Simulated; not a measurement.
# CH6SiTe: single points with varied inputs

How do the results and run time of CH6SiTe respond when the settings are drawn wide?

Method: the settings change from run to run; program: unnamed code, Gaussian basis.

## 1. The geometry

An earlier PBE0-D4 in a triple-zeta def2 set relaxation fixed the geometry. Te takes a core potential in def2 sets; no spin-orbit term is included.

SMILES `[SiH3]C[TeH]`, 9 atoms, charge 0, spin multiplicity 1.

Atoms are counted from 1 here; the program's logs count them from 0.

Bond lengths: Si1–C2 1.873 Å, Si1–H4 1.486 Å, Si1–H5 1.487 Å, Si1–H6 1.486 Å, C2–Te3 2.148 Å, C2–H7 1.090 Å, C2–H8 1.090 Å, Te3–H9 1.659 Å. Angles: C2–Si1–H4 110.1°, C2–Si1–H5 109.8°, C2–Si1–H6 110.1°, H4–Si1–H5 109.0°, H4–Si1–H6 108.8°, H5–Si1–H6 109.1°, Si1–C2–Te3 111.1°, Si1–C2–H7 110.2°, Si1–C2–H8 110.3°, Te3–C2–H7 107.9°, Te3–C2–H8 108.0°, H7–C2–H8 109.3°, C2–Te3–H9 93.9°.

## 2. HSE06/def2-SVPD

Options: a grid of angular degree 11, D4 dispersion, the search for lower states set to light.

Input file in.yaml:

```yaml
crystal:
  periodic: [false, false, false]
  atoms:
    - {symbol: Si, position_ang: [-0.552314, 0.801511, -0.901430]}
    - {symbol: C, position_ang: [0.492230, -0.409714, 0.073431]}
    - {symbol: Te, position_ang: [-0.278626, -0.671828, 2.061567]}
    - {symbol: H, position_ang: [-1.953246, 0.312608, -0.987968]}
    - {symbol: H, position_ang: [-0.003025, 0.946234, -2.275993]}
    - {symbol: H, position_ang: [-0.549154, 2.129584, -0.234563]}
    - {symbol: H, position_ang: [1.515314, -0.041773, 0.156255]}
    - {symbol: H, position_ang: [0.497720, -1.383714, -0.416545]}
    - {symbol: H, position_ang: [0.919499, -1.729207, 2.508046]}
basis:
  gaussian: {orbitals: def2-SVPD, final_grid: {core_spheres: 5, valence_spheres: 4, degree: 11}}
hamiltonian: {xc: {name: HSE06}, dispersion: d4}
scf: {lower_state_search: light}
output: {forces: true}
```

Command:

```
dft run in.yaml --threads 2 --pin off --events-out ev --progress --plain --max-ram 4352MiB
```

The log of the run, cut to the lines that bear on the results:

```text
Functional definition: HSE06
  name "HSE06"
  cite "Heyd, Scuseria & Ernzerhof, J. Chem. Phys. 118, 8207 (2003) doi:10.1063/1.1564060"
  cite "Krukau, Vydrov, Izmaylov & Scuseria, J. Chem. Phys. 125, 224106 (2006) doi:10.1063/1.2404663"
  cite "Heyd & Scuseria, J. Chem. Phys. 120, 7274 (2004) doi:10.1063/1.1668634"
  cite "Ernzerhof & Perdew, J. Chem. Phys. 109, 3313 (1998) doi:10.1063/1.476928"
  cite "Perdew, Burke & Ernzerhof, Phys. Rev. Lett. 77, 3865 (1996) doi:10.1103/PhysRevLett.77.3865"
  parent pbe
[...]
  # The whole range is PBE's own exchange, as in plane waves. The composition of these papers is wPBEh.
[...]
1351 factors; integrals over basis functions are off by at most 1.1e-3 eV
163 factors; integrals over basis functions are off by at most 2.3e-6 eV
[...]
mean field -16297.14926020 eV, -598.9091887078 hartree, gradient 1.1e-5 eV, S^2 0.000000; 0 other end points of the search recorded, 0 dependent functions left out
[...]
reference -16297.14931847 eV, -598.9091908491 hartree; 25, 25 occupied and 102, 102 virtual orbitals, 1351 factors
Total energy: -16297.31222064 eV, -598.9151773935 hartree
Atom 0 at    -0.552314     0.801511    -0.901430 Å, force    -0.049089     0.069706    -0.042868 eV/Å
Atom 1 at     0.492230    -0.409714     0.073431 Å, force     0.294407    -0.170256    -0.136440 eV/Å
Atom 2 at    -0.278626    -0.671828     2.061567 Å, force    -0.322026     0.059559     0.412499 eV/Å
Atom 3 at    -1.953246     0.312608    -0.987968 Å, force    -0.128767    -0.051295    -0.002770 eV/Å
Atom 4 at    -0.003025     0.946234    -2.275993 Å, force     0.057696     0.001608    -0.116148 eV/Å
Atom 5 at    -0.549154     2.129584    -0.234563 Å, force     0.000273     0.119238     0.069180 eV/Å
Atom 6 at     1.515314    -0.041773     0.156255 Å, force     0.184416     0.222709    -0.004705 eV/Å
Atom 7 at     0.497720    -1.383714    -0.416545 Å, force    -0.129773    -0.190494    -0.179579 eV/Å
Atom 8 at     0.919499    -1.729207     2.508046 Å, force     0.092864    -0.060775     0.000829 eV/Å
Dipole moment:     0.172981    -0.069617    -0.141327 e Å
```

Wall time 2.9 s (2 threads of Arm Neoverse V1, shared host).

Largest force 0.527 eV/Å, dipole 1.12 D.

## 3. RPA/def2-TZVP

Options: unrestricted orbitals, a point charge of 2.00 e beside it.

Changes to in.yaml since step 2:

```diff
@@ -13,5 +13,5 @@
 basis:
-  gaussian: {orbitals: def2-SVPD, final_grid: {core_spheres: 5, valence_spheres: 4, degree: 11}}
-hamiltonian: {xc: {name: HSE06}, dispersion: d4}
-scf: {lower_state_search: light}
-output: {forces: true}
+  gaussian: {orbitals: def2-TZVP, point_charges: [{charge: 2.00, position_ang: [4.587, 0.066, 0.647]}]}
+magnetization: {spin_polarized: true, initial_magnetization: 0}
+hamiltonian: {xc: {name: HF}}
+correlation: {method: rpa}
```

Launched as before.

The log of the run:

```text
Functional definition: HF
  name "HF"
  cite "Fock, Z. Phys. 61, 126 (1930) doi:10.1007/BF01340294"
  parent pbe
  exchange = exact_x
  correlation = 0
1191 factors; integrals over basis functions are off by at most 1.3e-3 eV
mean field evaluation 1: about -16251.6731 eV, gradient 1.8e1 eV
mean field evaluation 2: about -16251.6894 eV, gradient 1.8e1 eV
mean field evaluation 4: about -16253.7766 eV, gradient 2.7e0 eV
mean field evaluation 8: about -16253.8290 eV, gradient 4.0e-4 eV
mean field evaluation 16: about -16253.8260 eV, gradient 3.0e-1 eV
mean field -16253.82903875 eV, -597.3171999331 hartree, gradient 5.6e-6 eV, S^2 0.000000; 1 other end points of the search recorded, 0 dependent functions left out
10 core orbitals not correlated: weight in the atoms' cores, before any rotation towards them, 1.000 or more for the frozen orbitals, at most 0.000 for the correlated occupied ones
reference -16253.82903875 eV, -597.3171999331 hartree; 15, 15 occupied and 129, 129 virtual orbitals, 1191 factors
Total energy: -16276.71854706 eV, -598.1583738483 hartree
```

Wall time 6 s (2 threads of Arm Neoverse V1, shared host).

⟨S²⟩ 0.000.

## 4. r2SCAN/def2-mTZVPP

This run has multiplicity 3, restricted open-shell orbitals, rVV10 dispersion.

Changes to in.yaml since step 3:

```diff
@@ -13,5 +13,5 @@
 basis:
-  gaussian: {orbitals: def2-TZVP, point_charges: [{charge: 2.00, position_ang: [4.587, 0.066, 0.647]}]}
-magnetization: {spin_polarized: true, initial_magnetization: 0}
-hamiltonian: {xc: {name: HF}}
-correlation: {method: rpa}
+  gaussian: {orbitals: def2-mTZVPP}
+magnetization: {spin_polarized: false, initial_magnetization: 2}
+hamiltonian: {xc: {name: r2SCAN}, dispersion: rvv10}
+output: {forces: true}
```

The command is unchanged.

The log of the run, cut to the lines that bear on the results:

```text
Functional definition: r2SCAN+rVV10
  name "r2SCAN+rVV10"
  cite "Furness, Kaplan, Ning, Perdew & Sun, J. Phys. Chem. Lett. 11, 8208 (2020) doi:10.1021/acs.jpclett.0c02405"
  cite "Furness, Kaplan, Ning, Perdew & Sun, J. Phys. Chem. Lett. 11, 9248 (2020) doi:10.1021/acs.jpclett.0c03077"
  cite "Vydrov & Van Voorhis, J. Chem. Phys. 133, 244103 (2010) doi:10.1063/1.3521275"
  cite "Sabatini, Gorni & de Gironcoli, Phys. Rev. B 87, 041108(R) (2013) doi:10.1103/PhysRevB.87.041108"
  cite "Ning et al., Phys. Rev. B 106, 075422 (2022) doi:10.1103/PhysRevB.106.075422"
  parent "r2scan"
[...]
1136 factors; their error is unknown
[...]
mean field -16301.60550640 eV, -599.0729527350 hartree, gradient 3.8e-5 eV, S^2 2.000000; 4 other end points of the search recorded, 0 dependent functions left out
[...]
reference -16301.60552393 eV, -599.0729533794 hartree; 26, 24 occupied and 86, 88 virtual orbitals, 1136 factors
Total energy: -16301.60552393 eV, -599.0729533794 hartree
Atom 0 at    -0.552314     0.801511    -0.901430 Å, force     0.034771    -0.038883    -0.001827 eV/Å
Atom 1 at     0.492230    -0.409714     0.073431 Å, force     0.959237     0.114045    -1.872038 eV/Å
Atom 2 at    -0.278626    -0.671828     2.061567 Å, force    -2.637321     0.759040     2.790075 eV/Å
Atom 3 at    -1.953246     0.312608    -0.987968 Å, force    -0.013704     0.022973    -0.003614 eV/Å
Atom 4 at    -0.003025     0.946234    -2.275993 Å, force    -0.046163     0.031942     0.013184 eV/Å
Atom 5 at    -0.549154     2.129584    -0.234563 Å, force    -0.022496     0.011794    -0.007334 eV/Å
Atom 6 at     1.515314    -0.041773     0.156255 Å, force     0.383962    -0.084259    -0.091843 eV/Å
Atom 7 at     0.497720    -1.383714    -0.416545 Å, force     0.227355    -0.277715    -0.171056 eV/Å
Atom 8 at     0.919499    -1.729207     2.508046 Å, force     1.114357    -0.538936    -0.655546 eV/Å
Dipole moment:     0.189542    -0.134307    -0.021383 e Å
```

Run time: 16 s. Hardware: 2 threads of Arm Neoverse V1, shared host.

Largest force 3.914 eV/Å, dipole 1.12 D.

## 5. r2SCAN/ANO-RCC-VTZP

Options: D3(BJ) dispersion.

Changes to in.yaml since step 4:

```diff
@@ -13,5 +13,3 @@
 basis:
-  gaussian: {orbitals: def2-mTZVPP}
-magnetization: {spin_polarized: false, initial_magnetization: 2}
-hamiltonian: {xc: {name: r2SCAN}, dispersion: rvv10}
-output: {forces: true}
+  gaussian: {orbitals: ANO-RCC-VTZP}
+hamiltonian: {xc: {name: r2SCAN}, dispersion: d3bj}
```

Launched as before.

The log of the run, cut to the lines that bear on the results:

```text
Warning: the engine holds no damping parameters fitted to this dispersion correction and functional, so the run takes those fitted to r2scan beside the three-body term, which d3bj leaves out (hamiltonian.dispersion, under Limitations)
Functional definition: r2SCAN
  name "r2SCAN"
  cite "Furness, Kaplan, Ning, Perdew & Sun, J. Phys. Chem. Lett. 11, 8208 (2020) doi:10.1021/acs.jpclett.0c02405"
  cite "Furness, Kaplan, Ning, Perdew & Sun, J. Phys. Chem. Lett. 11, 9248 (2020) doi:10.1021/acs.jpclett.0c03077"
  parent r2scan
[...]
1519 factors; their error is unknown
[...]
mean field -193896.02438464 eV, -7125.5474686897 hartree, gradient 4.5e-5 eV, S^2 0.000000; 0 other end points of the search recorded, 0 dependent functions left out
reference -193896.02440448 eV, -7125.5474694189 hartree; 39, 39 occupied and 177, 177 virtual orbitals, 1519 factors
Total energy: -193896.08187983 eV, -7125.5495815990 hartree
Relativity: scalar
```

It took 14 s on 2 threads of Arm Neoverse V1, shared host.

## 6. LC-wPBE/x2c-TZVPPall

Changes to in.yaml since step 5:

```diff
@@ -13,3 +13,4 @@
 basis:
-  gaussian: {orbitals: ANO-RCC-VTZP}
-hamiltonian: {xc: {name: r2SCAN}, dispersion: d3bj}
+  gaussian: {orbitals: x2c-TZVPPall}
+hamiltonian: {xc: {name: LC-wPBE}}
+output: {forces: true}
```

Launched as before.

The log of the run, cut to the lines that bear on the results:

```text
Functional definition: LC-wPBE
  name "LC-wPBE"
  cite "Vydrov & Scuseria, J. Chem. Phys. 125, 234109 (2006) doi:10.1063/1.2409292"
  cite "Heyd & Scuseria, J. Chem. Phys. 120, 7274 (2004) doi:10.1063/1.1668634"
  cite "Ernzerhof & Perdew, J. Chem. Phys. 109, 3313 (1998) doi:10.1063/1.476928"
  cite "Perdew, Burke & Ernzerhof, Phys. Rev. Lett. 77, 3865 (1996) doi:10.1103/PhysRevLett.77.3865"
  parent pbe
[...]
1337 factors; their error is unknown
394 factors; integrals over basis functions are off by at most 2.4e-5 eV
[...]
mean field -193885.73183700 eV, -7125.1692245405 hartree, gradient 2.5e-5 eV, S^2 0.000000; 0 other end points of the search recorded, 0 dependent functions left out
[...]
reference -193885.73183700 eV, -7125.1692245407 hartree; 39, 39 occupied and 178, 178 virtual orbitals, 1337 factors
Total energy: -193885.73183700 eV, -7125.1692245407 hartree
Relativity: scalar
Atom 0 at    -0.552314     0.801511    -0.901430 Å, force     0.042965    -0.033295    -0.001246 eV/Å
Atom 1 at     0.492230    -0.409714     0.073431 Å, force    -0.137836    -0.009402     0.270019 eV/Å
Atom 2 at    -0.278626    -0.671828     2.061567 Å, force     0.289885    -0.103145    -0.262058 eV/Å
Atom 3 at    -1.953246     0.312608    -0.987968 Å, force     0.087966     0.032328     0.005623 eV/Å
Atom 4 at    -0.003025     0.946234    -2.275993 Å, force    -0.042840    -0.005491     0.093884 eV/Å
Atom 5 at    -0.549154     2.129584    -0.234563 Å, force    -0.001344    -0.083517    -0.042480 eV/Å
Atom 6 at     1.515314    -0.041773     0.156255 Å, force    -0.083815    -0.030786    -0.030424 eV/Å
Atom 7 at     0.497720    -1.383714    -0.416545 Å, force     0.008578     0.091031     0.021678 eV/Å
Atom 8 at     0.919499    -1.729207     2.508046 Å, force    -0.163560     0.142276    -0.054996 eV/Å
Dipole moment:     0.179401    -0.080802    -0.125964 e Å
```

Wall time 6.5 s (2 threads of Arm Neoverse V1, shared host).

Largest force 0.404 eV/Å, dipole 1.12 D.

## 7. PBE0/def2-SVPD

This run has atoms shaken by 0.15 Å, a grid of angular degree 11.

Input file in.yaml:

```yaml
crystal:
  periodic: [false, false, false]
  atoms:
    - {symbol: Si, position_ang: [-0.745370, 0.655487, -0.794127]}
    - {symbol: C, position_ang: [0.656001, -0.365239, -0.286688]}
    - {symbol: Te, position_ang: [-0.318993, -0.402978, 2.038359]}
    - {symbol: H, position_ang: [-1.914576, 0.170497, -0.693479]}
    - {symbol: H, position_ang: [-0.057050, 0.700736, -2.372946]}
    - {symbol: H, position_ang: [-0.733730, 2.084843, -0.266862]}
    - {symbol: H, position_ang: [1.616235, 0.082803, 0.157095]}
    - {symbol: H, position_ang: [0.505019, -1.420348, -0.678287]}
    - {symbol: H, position_ang: [0.823181, -1.612867, 2.607909]}
basis:
  gaussian: {orbitals: def2-SVPD, final_grid: {core_spheres: 5, valence_spheres: 4, degree: 11}}
hamiltonian: {xc: {name: PBE0}}
output: {forces: true}
```

The command is unchanged.

The log of the run, cut to the lines that bear on the results:

```text
Functional definition: PBE0
  name "PBE0"
  cite "Adamo & Barone, J. Chem. Phys. 110, 6158 (1999) doi:10.1063/1.478522"
  cite "Perdew, Burke & Ernzerhof, Phys. Rev. Lett. 77, 3865 (1996) doi:10.1103/PhysRevLett.77.3865"
  parent pbe
[...]
1352 factors; integrals over basis functions are off by at most 9.6e-4 eV
[...]
mean field -16295.10550762 eV, -598.8340821858 hartree, gradient 3.4e-5 eV, S^2 0.000000; 0 other end points of the search recorded, 0 dependent functions left out
[...]
reference -16295.10555969 eV, -598.8340840995 hartree; 25, 25 occupied and 102, 102 virtual orbitals, 1352 factors
Total energy: -16295.10555969 eV, -598.8340840995 hartree
Atom 0 at    -0.745370     0.655487    -0.794127 Å, force     7.033578     4.299990    -4.099770 eV/Å
Atom 1 at     0.656001    -0.365239    -0.286688 Å, force    -0.165859    -0.899955     3.770513 eV/Å
Atom 2 at    -0.318993    -0.402978     2.038359 Å, force     1.597220    -1.358932    -0.374849 eV/Å
Atom 3 at    -1.914576     0.170497    -0.693479 Å, force    -5.871654    -2.744729     0.333523 eV/Å
Atom 4 at    -0.057050     0.700736    -2.372946 Å, force    -1.686047     0.338211     1.576690 eV/Å
Atom 5 at    -0.733730     2.084843    -0.266862 Å, force     0.029646    -0.543602    -0.054527 eV/Å
Atom 6 at     1.616235     0.082803     0.157095 Å, force    -1.016281    -1.009296    -1.453585 eV/Å
Atom 7 at     0.505019    -1.420348    -0.678287 Å, force     0.969207     1.067002     0.674778 eV/Å
Atom 8 at     0.823181    -1.612867     2.607909 Å, force    -0.889811     0.851311    -0.372773 eV/Å
Dipole moment:     0.057432    -0.120814    -0.017864 e Å
```

Wall time 2.7 s (2 threads of Arm Neoverse V1, shared host).

Largest force 9.207 eV/Å, dipole 0.65 D.

## 8. rPW86-PBE/def2-mTZVPP

Set apart from the defaults: atoms shaken by 0.03 Å, relativity set to none.

Input file in.yaml:

```yaml
crystal:
  periodic: [false, false, false]
  atoms:
    - {symbol: Si, position_ang: [-0.502520, 0.832210, -0.899468]}
    - {symbol: C, position_ang: [0.502456, -0.381990, 0.003270]}
    - {symbol: Te, position_ang: [-0.240543, -0.667230, 2.092047]}
    - {symbol: H, position_ang: [-1.930280, 0.332313, -1.057346]}
    - {symbol: H, position_ang: [-0.027618, 0.990278, -2.263067]}
    - {symbol: H, position_ang: [-0.544525, 2.086265, -0.230264]}
    - {symbol: H, position_ang: [1.530599, -0.034936, 0.150873]}
    - {symbol: H, position_ang: [0.544459, -1.345982, -0.419880]}
    - {symbol: H, position_ang: [0.948713, -1.685581, 2.528104]}
basis:
  gaussian: {orbitals: def2-mTZVPP}
hamiltonian: {xc: {name: rPW86-PBE}, pseudopotentials: {relativity: none}}
```

Same command.

The log of the run:

```text
Functional definition: rPW86-PBE
  name "rPW86-PBE"
  cite "Murray, Lee & Langreth, J. Chem. Theory Comput. 5, 2754 (2009) doi:10.1021/ct900365q"
  cite "Perdew, Burke & Ernzerhof, Phys. Rev. Lett. 77, 3865 (1996) doi:10.1103/PhysRevLett.77.3865"
  parent pbe
  exchange = rpw86_x
  correlation = pbe_c
1136 factors; their error is unknown
mean field evaluation 1: about -16313.2690 eV, gradient 6.4e1 eV
mean field evaluation 2: about -16285.6094 eV, gradient 1.0e2 eV
mean field evaluation 4: about -16323.1704 eV, gradient 6.5e0 eV
mean field evaluation 8: about -16323.3231 eV, gradient 1.5e-1 eV
mean field evaluation 16: about -16323.1821 eV, gradient 6.0e-4 eV
mean field -16323.18212978 eV, -599.8658790193 hartree, gradient 7.6e-5 eV, S^2 0.000000; 0 other end points of the search recorded, 0 dependent functions left out
reference -16323.18224573 eV, -599.8658832802 hartree; 25, 25 occupied and 87, 87 virtual orbitals, 1136 factors
Total energy: -16323.18224573 eV, -599.8658832802 hartree
```

Wall time 4.1 s (2 threads of Arm Neoverse V1, shared host).

## 9. BHLYP/def2-mTZVPP

Options: multiplicity 3, D4 dispersion.

Input file in.yaml:

```yaml
crystal:
  periodic: [false, false, false]
  atoms:
    - {symbol: Si, position_ang: [-0.552314, 0.801511, -0.901430]}
    - {symbol: C, position_ang: [0.492230, -0.409714, 0.073431]}
    - {symbol: Te, position_ang: [-0.278626, -0.671828, 2.061567]}
    - {symbol: H, position_ang: [-1.953246, 0.312608, -0.987968]}
    - {symbol: H, position_ang: [-0.003025, 0.946234, -2.275993]}
    - {symbol: H, position_ang: [-0.549154, 2.129584, -0.234563]}
    - {symbol: H, position_ang: [1.515314, -0.041773, 0.156255]}
    - {symbol: H, position_ang: [0.497720, -1.383714, -0.416545]}
    - {symbol: H, position_ang: [0.919499, -1.729207, 2.508046]}
basis:
  gaussian: {orbitals: def2-mTZVPP}
magnetization: {spin_polarized: true, initial_magnetization: 2}
hamiltonian: {xc: {name: BHLYP}, dispersion: d4}
output: {forces: true}
```

The command is unchanged.

The log of the run, cut to the lines that bear on the results:

```text
Functional definition: BHLYP
  name "BHLYP"
  cite "Becke, J. Chem. Phys. 98, 1372 (1993) doi:10.1063/1.464304"
  cite "Becke, Phys. Rev. A 38, 3098 (1988) doi:10.1103/PhysRevA.38.3098"
  cite "Lee, Yang & Parr, Phys. Rev. B 37, 785 (1988) doi:10.1103/PhysRevB.37.785"
[...]
1136 factors; integrals over basis functions are off by at most 1.5e-3 eV
[...]
mean field -16299.83595477 eV, -599.0079229120 hartree, gradient 3.4e-5 eV, S^2 2.009029; 2 other end points of the search recorded, 0 dependent functions left out
[...]
reference -16299.83613645 eV, -599.0079295888 hartree; 26, 24 occupied and 86, 88 virtual orbitals, 1136 factors
Total energy: -16300.11843815 eV, -599.0183039849 hartree
Atom 0 at    -0.552314     0.801511    -0.901430 Å, force     0.026151     0.003170    -0.086937 eV/Å
Atom 1 at     0.492230    -0.409714     0.073431 Å, force     1.259266     0.040198    -2.232756 eV/Å
Atom 2 at    -0.278626    -0.671828     2.061567 Å, force    -2.416067     0.473754     3.089639 eV/Å
Atom 3 at    -1.953246     0.312608    -0.987968 Å, force     0.212509     0.106528     0.007108 eV/Å
Atom 4 at    -0.003025     0.946234    -2.275993 Å, force    -0.151838     0.024464     0.228317 eV/Å
Atom 5 at    -0.549154     2.129584    -0.234563 Å, force    -0.025911    -0.201576    -0.118914 eV/Å
Atom 6 at     1.515314    -0.041773     0.156255 Å, force     0.053458    -0.177850    -0.107912 eV/Å
Atom 7 at     0.497720    -1.383714    -0.416545 Å, force     0.200671     0.027806    -0.014679 eV/Å
Atom 8 at     0.919499    -1.729207     2.508046 Å, force     0.841760    -0.296494    -0.763865 eV/Å
Dipole moment:     0.176836    -0.122927    -0.025066 e Å
```

Run time: 6.5 s. Hardware: 2 threads of Arm Neoverse V1, shared host.

Largest force 3.951 eV/Å, dipole 1.04 D, ⟨S²⟩ 2.009.

## 10. LC-wPBE/def2-mTZVPP

Set apart from the defaults: high accuracy.

Changes to in.yaml since step 9:

```diff
@@ -14,4 +14,3 @@
   gaussian: {orbitals: def2-mTZVPP}
-magnetization: {spin_polarized: true, initial_magnetization: 2}
-hamiltonian: {xc: {name: BHLYP}, dispersion: d4}
-output: {forces: true}
+hamiltonian: {xc: {name: LC-wPBE}}
+accuracy: high
```

Same command.

The log of the run, cut to the lines that bear on the results:

```text
Functional definition: LC-wPBE
  name "LC-wPBE"
  cite "Vydrov & Scuseria, J. Chem. Phys. 125, 234109 (2006) doi:10.1063/1.2409292"
  cite "Heyd & Scuseria, J. Chem. Phys. 120, 7274 (2004) doi:10.1063/1.1668634"
  cite "Ernzerhof & Perdew, J. Chem. Phys. 109, 3313 (1998) doi:10.1063/1.476928"
  cite "Perdew, Burke & Ernzerhof, Phys. Rev. Lett. 77, 3865 (1996) doi:10.1103/PhysRevLett.77.3865"
  parent pbe
[...]
2468 factors; integrals over basis functions are off by at most 1.3e-8 eV
621 factors; integrals over basis functions are off by at most 2.3e-9 eV
[...]
mean field -16303.64773629 eV, -599.1480032995 hartree, gradient 6.7e-8 eV, S^2 0.000000; 0 other end points of the search recorded, 0 dependent functions left out
reference -16303.64773629 eV, -599.1480032995 hartree; 25, 25 occupied and 87, 87 virtual orbitals, 2468 factors
Total energy: -16303.64773629 eV, -599.1480032995 hartree
```

Run time: 7 s. Hardware: 2 threads of Arm Neoverse V1, shared host.

## 11. The runs in one table

```tsv
level	charge	multiplicity	geometry	functions	energy (eV)	time
HSE06/def2-SVPD	0	1	relaxed	127	-16297.312	2.9 s
RPA/def2-TZVP	0	1	relaxed, point charge	154	-16276.719	6 s
r2SCAN/def2-mTZVPP	0	3	relaxed	112	-16301.606	16 s
r2SCAN/ANO-RCC-VTZP	0	1	relaxed	216	-193896.082	14 s
LC-wPBE/x2c-TZVPPall	0	1	relaxed	217	-193885.732	6.5 s
PBE0/def2-SVPD	0	1	shaken	127	-16295.106	2.7 s
rPW86-PBE/def2-mTZVPP	0	1	shaken	112	-16323.182	4.1 s
BHLYP/def2-mTZVPP	0	3	relaxed	112	-16300.118	6.5 s
LC-wPBE/def2-mTZVPP	0	1	relaxed	112	-16303.648	7 s
```

## 12. Summary of results

| quantity | value |
| --- | --- |
| runs | 9 |
| quickest | PBE0/def2-SVPD, 2.7 s |
| slowest | r2SCAN/def2-mTZVPP, 16 s |
| spread of total energies, same state and geometry | 177598.8 eV |
| dipole, same state and geometry | 1.12 to 1.12 D |

**Reading.** r2SCAN/def2-mTZVPP took 6 times as long as PBE0/def2-SVPD. The jobs differ in tasks and options as well as level. Total energies at one charge and spin differ by 177599 eV between levels, so only differences within one level mean anything. Some of these runs are scalar-relativistic and others not, which shifts the totals of all-electron atoms past neon by eV; core potentials, where a basis has them, take the core out of the total altogether. At the PBE0-D4/def2-TZVP geometry and in the same state, runs without warnings or point charges leave forces up to 0.53 eV/Å (HSE06/def2-SVPD), against 9.2 eV/Å where the atoms were moved.
